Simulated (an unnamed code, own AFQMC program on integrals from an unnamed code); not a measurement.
# AlGeH (triplet): AFQMC on the coupled-cluster ladder at distance Ge1–Al2 = 3.845 Å, cc-pVDZ

Aim: compute AlGeH (triplet) with auxiliary-field quantum Monte Carlo on the same integrals as coupled cluster, and set the energies side by side.

Computed with the unnamed code, Gaussian basis, and an in-house AFQMC program on its integrals; all values are calculated. Level: cc-pVDZ, frozen cores.

Plan: PBE (unrestricted); r2SCAN (unrestricted); PBE0 (unrestricted); B3LYP (unrestricted); wB97M-V (unrestricted); B2PLYP (unrestricted); CCSD(T) on UHF; CCSDT(Q) on UHF; Free-projection AFQMC, CISD trial on UHF.

1 further run of the same task is left out (it didn't finish).

**1. The geometry**

The geometry derives from a PBE0/def2-TZVP stationary point (not a proven minimum). One bond is set to the value named and the two fragments are kept rigid. No spin-orbit coupling is included. The filled d shell of Ge may be among the frozen orbitals whatever the setting's name suggests; the logs give the count.

3 atoms, charge 0, spin multiplicity 3.

Atoms are counted from 1 here; the program's logs count them from 0.

Bond lengths: Al2–H3 1.601 Å.

**2. PBE (unrestricted)**

File in.yaml:

```yaml
crystal:
  periodic: [false, false, false]
  atoms:
    - {symbol: Ge, position_ang: [0.000000, 0.000000, 3.097031]}
    - {symbol: Al, position_ang: [0.000000, 0.000000, -0.747969]}
    - {symbol: H, position_ang: [0.000000, 0.000000, -2.349061]}
basis:
  gaussian: {orbitals: cc-pVDZ}
magnetization: {spin_polarized: true, initial_magnetization: 2}
hamiltonian: {xc: {name: PBE}}
output: {orbitals: {seedname: orbitals}}
```

Started as:

```console
dft run in.yaml --threads 1 --pin off --events-out ev --progress --plain --max-ram 1382MiB
```

Output:

```text
Functional definition: PBE
  name "PBE"
  cite "Perdew, Burke & Ernzerhof, Phys. Rev. Lett. 77, 3865 (1996) doi:10.1103/PhysRevLett.77.3865"
  parent pbe
  parameter kappa = 0.804
  parameter beta = 0.06672455060314922
  exchange = pbe_x(kappa = kappa, mu = beta*pi^2/3)
  correlation = pbe_c(beta = beta)
553 factors; integrals over basis functions are off by at most 1.1e-3 eV
mean field evaluation 1: about -63114.0067 eV, gradient 8.0e0 eV
mean field evaluation 2: about -63114.1443 eV, gradient 6.2e0 eV
mean field evaluation 4: about -63114.6123 eV, gradient 8.4e-1 eV
mean field evaluation 8: about -63114.6246 eV, gradient 8.6e-3 eV
mean field evaluation 16: about -63114.6246 eV, gradient 4.4e-5 eV
mean field evaluation 32: about -63114.2013 eV, gradient 4.1e-1 eV
mean field -63114.62460348 eV, -2319.4196735488 hartree, gradient 1.1e-5 eV, S^2 2.010548; 6 other end points of the search recorded, 0 dependent functions left out
reference -63114.62464176 eV, -2319.4196749554 hartree; 24, 22 occupied and 26, 28 virtual orbitals, 553 factors
Total energy: -63114.62464176 eV, -2319.4196749554 hartree
```

Run time: 2.3 s. Hardware: 1 thread of Intel Xeon Platinum 8488C (Sapphire Rapids), shared host.

From the report: ⟨S²⟩ of the determinant 2.011 (pure triplet: 2.00).

**3. r2SCAN (unrestricted)**

in.yaml: that of step 2 with these lines changed.

```diff
@@ -9,3 +9,2 @@
 magnetization: {spin_polarized: true, initial_magnetization: 2}
-hamiltonian: {xc: {name: PBE}}
-output: {orbitals: {seedname: orbitals}}
+hamiltonian: {xc: {name: r2SCAN}}
```

The command is unchanged.

Output:

```text
Functional definition: r2SCAN
  name "r2SCAN"
  cite "Furness, Kaplan, Ning, Perdew & Sun, J. Phys. Chem. Lett. 11, 8208 (2020) doi:10.1021/acs.jpclett.0c02405"
  cite "Furness, Kaplan, Ning, Perdew & Sun, J. Phys. Chem. Lett. 11, 9248 (2020) doi:10.1021/acs.jpclett.0c03077"
  parent r2scan
  parameter k0 = 0.174
  parameter k1 = 0.065
  parameter a1 = 4.9479
  exchange = r2scan_x(k0 = k0, k1 = k1, a1 = a1)
  correlation = r2scan_c
553 factors; integrals over basis functions are off by at most 1.1e-3 eV
mean field evaluation 1: about -63125.1563 eV, gradient 6.7e0 eV
mean field evaluation 2: about -63125.3563 eV, gradient 4.5e0 eV
mean field evaluation 4: about -63125.6243 eV, gradient 7.2e-1 eV
mean field evaluation 8: about -63125.6344 eV, gradient 2.2e-2 eV
mean field evaluation 16: about -63125.6345 eV, gradient 4.1e-5 eV
mean field evaluation 32: about -63125.1599 eV, gradient 4.4e-3 eV
mean field -63125.63445776 eV, -2319.8242782310 hartree, gradient 3.1e-6 eV, S^2 2.012485; 5 other end points of the search recorded, 0 dependent functions left out
reference -63125.63447195 eV, -2319.8242787524 hartree; 24, 22 occupied and 26, 28 virtual orbitals, 553 factors
Total energy: -63125.63447195 eV, -2319.8242787524 hartree
```

Run time: 5.5 s. Hardware: 1 thread of Intel Xeon Platinum 8488C (Sapphire Rapids), shared host.

From the report: ⟨S²⟩ of the determinant 2.012 (pure triplet: 2.00).

**4. PBE0 (unrestricted)**

in.yaml: that of step 3 with these lines changed.

```diff
@@ -9,2 +9,3 @@
 magnetization: {spin_polarized: true, initial_magnetization: 2}
-hamiltonian: {xc: {name: r2SCAN}}
+hamiltonian: {xc: {name: PBE0}}
+output: {orbitals: {seedname: orbitals}}
```

Launched as before.

Output:

```text
Functional definition: PBE0
  name "PBE0"
  cite "Adamo & Barone, J. Chem. Phys. 110, 6158 (1999) doi:10.1063/1.478522"
  cite "Perdew, Burke & Ernzerhof, Phys. Rev. Lett. 77, 3865 (1996) doi:10.1103/PhysRevLett.77.3865"
  parent pbe
  parameter a = 0.25
  parameter kappa = 0.804
  parameter beta = 0.06672455060314922
  exchange = (1 - a)*pbe_x(kappa = kappa, mu = beta*pi^2/3) + a*exact_x
  correlation = pbe_c(beta = beta)
553 factors; integrals over basis functions are off by at most 1.1e-3 eV
mean field evaluation 1: about -63116.3036 eV, gradient 5.8e0 eV
mean field evaluation 2: about -63116.5949 eV, gradient 2.4e0 eV
mean field evaluation 4: about -63116.6632 eV, gradient 4.1e-1 eV
mean field evaluation 8: about -63116.6737 eV, gradient 5.0e-2 eV
mean field evaluation 16: about -63116.6738 eV, gradient 1.5e-4 eV
mean field evaluation 32: about -63116.6738 eV, gradient 1.9e-5 eV
mean field -63116.67376207 eV, -2319.4949787379 hartree, gradient 1.9e-5 eV, S^2 2.007847; 2 other end points of the search recorded, 0 dependent functions left out
reference -63116.67379032 eV, -2319.4949797760 hartree; 24, 22 occupied and 26, 28 virtual orbitals, 553 factors
Total energy: -63116.67379032 eV, -2319.4949797760 hartree
```

Run time: 2.1 s. Hardware: 1 thread of Intel Xeon Platinum 8488C (Sapphire Rapids), shared host.

From the report: ⟨S²⟩ of the determinant 2.008 (pure triplet: 2.00).

**5. B3LYP (unrestricted)**

in.yaml: that of step 4 with these lines changed.

```diff
@@ -9,3 +9,2 @@
 magnetization: {spin_polarized: true, initial_magnetization: 2}
-hamiltonian: {xc: {name: PBE0}}
-output: {orbitals: {seedname: orbitals}}
+hamiltonian: {xc: {name: B3LYP}}
```

Launched as before.

Output:

```text
Functional definition: B3LYP
  name "B3LYP"
  cite "Stephens, Devlin, Chabalowski & Frisch, J. Phys. Chem. 98, 11623 (1994) doi:10.1021/j100096a001"
  cite "Becke, Phys. Rev. A 38, 3098 (1988) doi:10.1103/PhysRevA.38.3098"
  cite "Lee, Yang & Parr, Phys. Rev. B 37, 785 (1988) doi:10.1103/PhysRevB.37.785"
  cite "Vosko, Wilk & Nusair, Can. J. Phys. 58, 1200 (1980) doi:10.1139/p80-159"
  parameter a0 = 0.2
  parameter ax = 0.72
  parameter ac = 0.81
  exchange = (1 - a0 - ax)*slater_x + ax*b88_x + a0*exact_x
  correlation = (1 - ac)*vwn_rpa_c + ac*lyp_c
553 factors; integrals over basis functions are off by at most 1.1e-3 eV
mean field evaluation 1: about -63128.5111 eV, gradient 6.7e0 eV
mean field evaluation 2: about -63128.8280 eV, gradient 3.2e0 eV
mean field evaluation 4: about -63128.9468 eV, gradient 4.7e-1 eV
mean field evaluation 8: about -63128.9560 eV, gradient 5.5e-2 eV
mean field evaluation 16: about -63128.9560 eV, gradient 9.6e-5 eV
mean field evaluation 32: about -63128.7655 eV, gradient 7.3e-1 eV
mean field -63128.95604639 eV, -2319.9463443616 hartree, gradient 1.7e-5 eV, S^2 2.004314; 5 other end points of the search recorded, 0 dependent functions left out
reference -63128.95627037 eV, -2319.9463525928 hartree; 24, 22 occupied and 26, 28 virtual orbitals, 553 factors
Total energy: -63128.95627037 eV, -2319.9463525928 hartree
```

It took 3.3 s on 1 thread of Intel Xeon Platinum 8488C (Sapphire Rapids), shared host.

From the report: ⟨S²⟩ of the determinant 2.004 (pure triplet: 2.00).

**6. wB97M-V (unrestricted)**

in.yaml: that of step 5 with these lines changed.

```diff
@@ -9,2 +9,3 @@
 magnetization: {spin_polarized: true, initial_magnetization: 2}
-hamiltonian: {xc: {name: B3LYP}}
+hamiltonian: {xc: {name: wB97M-V}}
+output: {orbitals: {seedname: orbitals}}
```

Launched as before.

Output:

```text
Functional definition: wB97M-V
  name "wB97M-V"
  cite "Mardirossian & Head-Gordon, J. Chem. Phys. 144, 214110 (2016) doi:10.1063/1.4952647"
  cite "Becke, J. Chem. Phys. 107, 8554 (1997) doi:10.1063/1.475007"
  cite "Vydrov & Van Voorhis, J. Chem. Phys. 133, 244103 (2010) doi:10.1063/1.3521275"
  # Of w^i u^j: cxij and so on, Table III.
  parameter omega = 0.3/bohr
  parameter cx = 0.15
  parameter cx01 = 1.007
  parameter cx10 = 0.259
  parameter css00 = 0.443
  parameter css04 = -1.437
  parameter css10 = -4.535
  parameter css20 = -3.390
  parameter css43 = 4.278
  parameter cos00 = 1.000
  parameter cos10 = 1.358
  parameter cos20 = 2.924
  parameter cos21 = -8.812
  parameter cos60 = -1.390
  parameter cos61 = 9.142
  parameter b = 6.0
  parameter c = 0.01
  gx(w, u) = 1 - cx + cx01*u + cx10*w
  gss(w, u) = css00 + css04*u^4 + css10*w + css20*w^2 + css43*w^4*u^3
  gos(w, u) = cos00 + cos10*w + (cos20 + cos21*u)*w^2 + (cos60 + cos61*u)*w^6
  exchange = spin_sum(e_x_unif_sr(omega)*gx(b97_w, b97_u_x)) + cx*exact_x_sr(omega) + exact_x_lr(omega)
  correlation = spin_sum(e_c_pw_mod_same_spin*gss(b97_w, b97_u_same))
      + integral(e_c_pw_mod_opposite_spin*gos(b97_w_opposite, b97_u_opposite)) + vv10(b, c)
553 factors; integrals over basis functions are off by at most 1.1e-3 eV
167 factors; integrals over basis functions are off by at most 1.2e-5 eV
mean field evaluation 1: about -63123.0235 eV, gradient 5.5e0 eV
mean field evaluation 2: about -63123.4321 eV, gradient 1.3e0 eV
mean field evaluation 4: about -63123.4781 eV, gradient 5.1e-1 eV
mean field evaluation 8: about -63123.4906 eV, gradient 1.3e-2 eV
mean field evaluation 16: about -63123.4906 eV, gradient 4.3e-5 eV
mean field -63123.49061726 eV, -2319.7454935455 hartree, gradient 9.6e-6 eV, S^2 2.003322; 1 other end points of the search recorded, 0 dependent functions left out
reference -63123.49065797 eV, -2319.7454950418 hartree; 24, 22 occupied and 26, 28 virtual orbitals, 553 factors
Total energy: -63123.49065797 eV, -2319.7454950418 hartree
```

It took 8 s on 1 thread of Intel Xeon Platinum 8488C (Sapphire Rapids), shared host.

From the report: ⟨S²⟩ of the determinant 2.003 (pure triplet: 2.00).

**7. B2PLYP (unrestricted)**

in.yaml: that of step 6 with these lines changed.

```diff
@@ -9,3 +9,3 @@
 magnetization: {spin_polarized: true, initial_magnetization: 2}
-hamiltonian: {xc: {name: wB97M-V}}
-output: {orbitals: {seedname: orbitals}}
+hamiltonian: {xc: {name: B2PLYP}}
+correlation: {electrons: outside_noble_gas}
```

Launched as before.

Output:

```text
Functional definition: B2PLYP
  name "B2PLYP"
  cite "Grimme, J. Chem. Phys. 124, 034108 (2006) doi:10.1063/1.2148954"
  cite "Becke, Phys. Rev. A 38, 3098 (1988) doi:10.1103/PhysRevA.38.3098"
  cite "Lee, Yang & Parr, Phys. Rev. B 37, 785 (1988) doi:10.1103/PhysRevB.37.785"
  parameter a = 0.53
  parameter c = 0.27
  exchange = (1 - a)*b88_x + a*exact_x
  correlation = (1 - c)*lyp_c + c*(mp2_os + mp2_ss)
553 factors; integrals over basis functions are off by at most 1.1e-3 eV
mean field evaluation 1: about -63111.1617 eV, gradient 5.1e0 eV
mean field evaluation 2: about -63111.1620 eV, gradient 5.1e0 eV
mean field evaluation 4: about -63111.5362 eV, gradient 4.1e-1 eV
mean field evaluation 8: about -63111.5422 eV, gradient 2.0e-2 eV
mean field evaluation 16: about -63111.5422 eV, gradient 1.2e-5 eV
mean field evaluation 32: about -63111.5227 eV, gradient 3.7e-1 eV
mean field -63111.54219231 eV, -2319.3063970276 hartree, gradient 3.2e-6 eV, S^2 2.005689; 4 other end points of the search recorded, 0 dependent functions left out
19 core orbitals not correlated: weight in the atoms' cores, before any rotation towards them, 1.000 or more for the frozen orbitals, at most 0.000 for the correlated occupied ones
reference -63111.54233500 eV, -2319.3064022713 hartree; 5, 3 occupied and 26, 28 virtual orbitals, 553 factors
second order -3.32966588 eV of doubles, -0.00000000 eV of singles
Total energy: -63112.44134478 eV, -2319.3394402716 hartree
```

It took 2.2 s on 1 thread of Intel Xeon Platinum 8488C (Sapphire Rapids), shared host.

From the report: ⟨S²⟩ of the determinant 2.006 (pure triplet: 2.00).

**8. CCSD(T) on UHF**

in.yaml: that of step 7 with these lines changed.

```diff
@@ -9,3 +9,2 @@
 magnetization: {spin_polarized: true, initial_magnetization: 2}
-hamiltonian: {xc: {name: B2PLYP}}
-correlation: {electrons: outside_noble_gas}
+correlation: {method: ccsd_t, electrons: outside_noble_gas, hamiltonian_folder: ham}
```

The command is unchanged.

Output:

```text
Functional definition: HF
  name "HF"
  cite "Fock, Z. Phys. 61, 126 (1930) doi:10.1007/BF01340294"
  parent pbe
  exchange = exact_x
  correlation = 0
553 factors; integrals over basis functions are off by at most 1.1e-3 eV
mean field evaluation 1: about -63068.4684 eV, gradient 5.9e0 eV
mean field evaluation 2: about -63068.4695 eV, gradient 5.9e0 eV
mean field evaluation 4: about -63069.2343 eV, gradient 5.3e-1 eV
mean field evaluation 8: about -63069.2452 eV, gradient 3.1e-3 eV
mean field evaluation 16: about -63069.2453 eV, gradient 2.5e-2 eV
mean field evaluation 32: about -63069.2452 eV, gradient 3.5e-3 eV
mean field evaluation 64: about -63069.0623 eV, gradient 3.7e0 eV
mean field evaluation 96: about -63069.2315 eV, gradient 1.0e0 eV
mean field evaluation 128: about -63068.8815 eV, gradient 3.8e0 eV
mean field evaluation 160: about -63069.0400 eV, gradient 3.8e0 eV
mean field evaluation 192: about -63068.8439 eV, gradient 1.4e-1 eV
mean field evaluation 224: about -63068.8559 eV, gradient 2.8e-1 eV
mean field evaluation 256: about -63068.8607 eV, gradient 5.5e-3 eV
mean field evaluation 288: about -63067.6545 eV, gradient 6.0e-3 eV
mean field evaluation 320: about -63067.4549 eV, gradient 7.8e-2 eV
mean field evaluation 352: about -63066.9546 eV, gradient 4.4e0 eV
mean field evaluation 384: about -63066.7596 eV, gradient 7.2e-3 eV
mean field evaluation 416: about -63066.8994 eV, gradient 6.5e-1 eV
mean field evaluation 448: about -63067.1331 eV, gradient 1.5e0 eV
mean field evaluation 480: about -63067.0637 eV, gradient 8.8e-1 eV
mean field evaluation 512: about -63067.1725 eV, gradient 8.9e-3 eV
mean field evaluation 544: about -63067.1774 eV, gradient 1.5e0 eV
mean field evaluation 576: about -63067.2392 eV, gradient 1.7e0 eV
mean field evaluation 608: about -63067.5132 eV, gradient 3.1e-3 eV
mean field evaluation 640: about -63064.9744 eV, gradient 7.2e0 eV
mean field evaluation 672: about -63067.4282 eV, gradient 2.0e0 eV
mean field evaluation 704: about -63066.2960 eV, gradient 3.8e-3 eV
mean field evaluation 736: about -63068.8328 eV, gradient 4.0e-4 eV
mean field evaluation 768: about -63066.7597 eV, gradient 4.8e-3 eV
mean field evaluation 800: about -63067.4556 eV, gradient 8.6e-4 eV
mean field evaluation 832: about -63067.3687 eV, gradient 1.1e-2 eV
mean field evaluation 864: about -63067.0642 eV, gradient 3.3e-1 eV
mean field evaluation 896: about -63067.3132 eV, gradient 1.1e-2 eV
mean field evaluation 928: about -63067.1726 eV, gradient 1.3e-3 eV
mean field evaluation 960: about -63067.4528 eV, gradient 2.2e-2 eV
mean field -63069.24528759 eV, -2317.7520144490 hartree, gradient 2.8e-6 eV, S^2 2.027813; 35 other end points of the search recorded, 0 dependent functions left out
determinant -63069.24528759 eV, -2317.7520144490 hartree, with singles and doubles -63072.80211450 eV, -2317.8827254271 hartree
determinant -63068.86840632 eV, -2317.7381643177 hartree, with singles and doubles -63072.44924640 eV, -2317.8697577637 hartree
determinant -63068.86068666 eV, -2317.7378806256 hartree, with singles and doubles -63072.44915295 eV, -2317.8697543293 hartree
determinant -63068.83276263 eV, -2317.7368544364 hartree, with singles and doubles -63072.45864574 eV, -2317.8701031831 hartree
determinant -63067.76040214 eV, -2317.6974459153 hartree, with singles and doubles -63070.76583268 eV, -2317.8078934505 hartree
determinant -63067.65450427 eV, -2317.6935542402 hartree, with singles and doubles -63070.71554656 eV, -2317.8060454697 hartree
determinant -63067.51315158 eV, -2317.6883596247 hartree, with singles and doubles -63070.45419981 eV, -2317.7964411537 hartree
determinant -63067.49433400 eV, -2317.6876680916 hartree, with singles and doubles -63071.44136637 eV, -2317.8327188556 hartree
determinant -63067.45559781 eV, -2317.6862445628 hartree, with singles and doubles -63070.39184498 eV, -2317.7941496560 hartree
determinant -63067.36868727 eV, -2317.6830506594 hartree, with singles and doubles -63070.31073048 eV, -2317.7911687532 hartree
determinant -63067.36529450 eV, -2317.6829259774 hartree, with singles and doubles -63070.72099517 eV, -2317.8062457022 hartree
determinant -63067.31321591 eV, -2317.6810121244 hartree, with singles and doubles -63070.25209763 eV, -2317.7890140356 hartree
determinant -63067.25038580 eV, -2317.6787031605 hartree, with singles and doubles -63070.70269422 eV, -2317.8055731547 hartree
determinant -63067.17255782 eV, -2317.6758430349 hartree, with singles and doubles -63070.47032310 eV, -2317.7970336737 hartree
determinant -63067.06845431 eV, -2317.6720173016 hartree, with singles and doubles -63070.36929013 eV, -2317.7933207805 hartree
determinant -63066.75965765 eV, -2317.6606692336 hartree, with singles and doubles -63070.73997545 eV, -2317.8069432149 hartree
determinant -63066.29598286 eV, -2317.6436294995 hartree, with singles and doubles -63069.75378004 eV, -2317.7707012020 hartree
determinant -63069.24528759 eV, -2317.7520144490 hartree, with singles and doubles -63072.80216271 eV, -2317.8827271987 hartree
determinant -63068.86840632 eV, -2317.7381643177 hartree, with singles and doubles -63072.45510777 eV, -2317.8699731649 hartree
determinant -63068.86068666 eV, -2317.7378806256 hartree, with singles and doubles -63072.45566085 eV, -2317.8699934904 hartree
determinant -63068.83276263 eV, -2317.7368544364 hartree, with singles and doubles -63072.45831208 eV, -2317.8700909211 hartree
determinant -63069.24517654 eV, -2317.7520103679 hartree, with singles and doubles -63072.80276033 eV, -2317.8827491610 hartree
determinant -63069.24517654 eV, -2317.7520103679 hartree, with singles and doubles -63072.80238204 eV, -2317.8827352591 hartree
19 core orbitals not correlated: weight in the atoms' cores, before any rotation towards them, 1.000 or more for the frozen orbitals, at most 0.000 for the correlated occupied ones
reference -63069.24517654 eV, -2317.7520103679 hartree; 5, 3 occupied and 26, 28 virtual orbitals, 553 factors
second order -2.57077613 eV of doubles, -0.00000000 eV of singles
cycle   1  -3.55720497 eV  change    5.4e-7 eV  update   2.5e-6
perturbative correction -0.06255383 eV, -0.0022988110 hartree
Total energy: -63072.86493534 eV, -2317.8850340504 hartree
```

Wall time 19 s (1 thread of Intel Xeon Platinum 8488C (Sapphire Rapids), shared host).

From the report: ⟨S²⟩ of the determinant 2.012 (pure triplet: 2.00); correlation -3.6198 eV; T1 0.013; largest double amplitude 0.09.

This run also writes the integrals to the folder ham.

(Continued in part 2 of 2.)
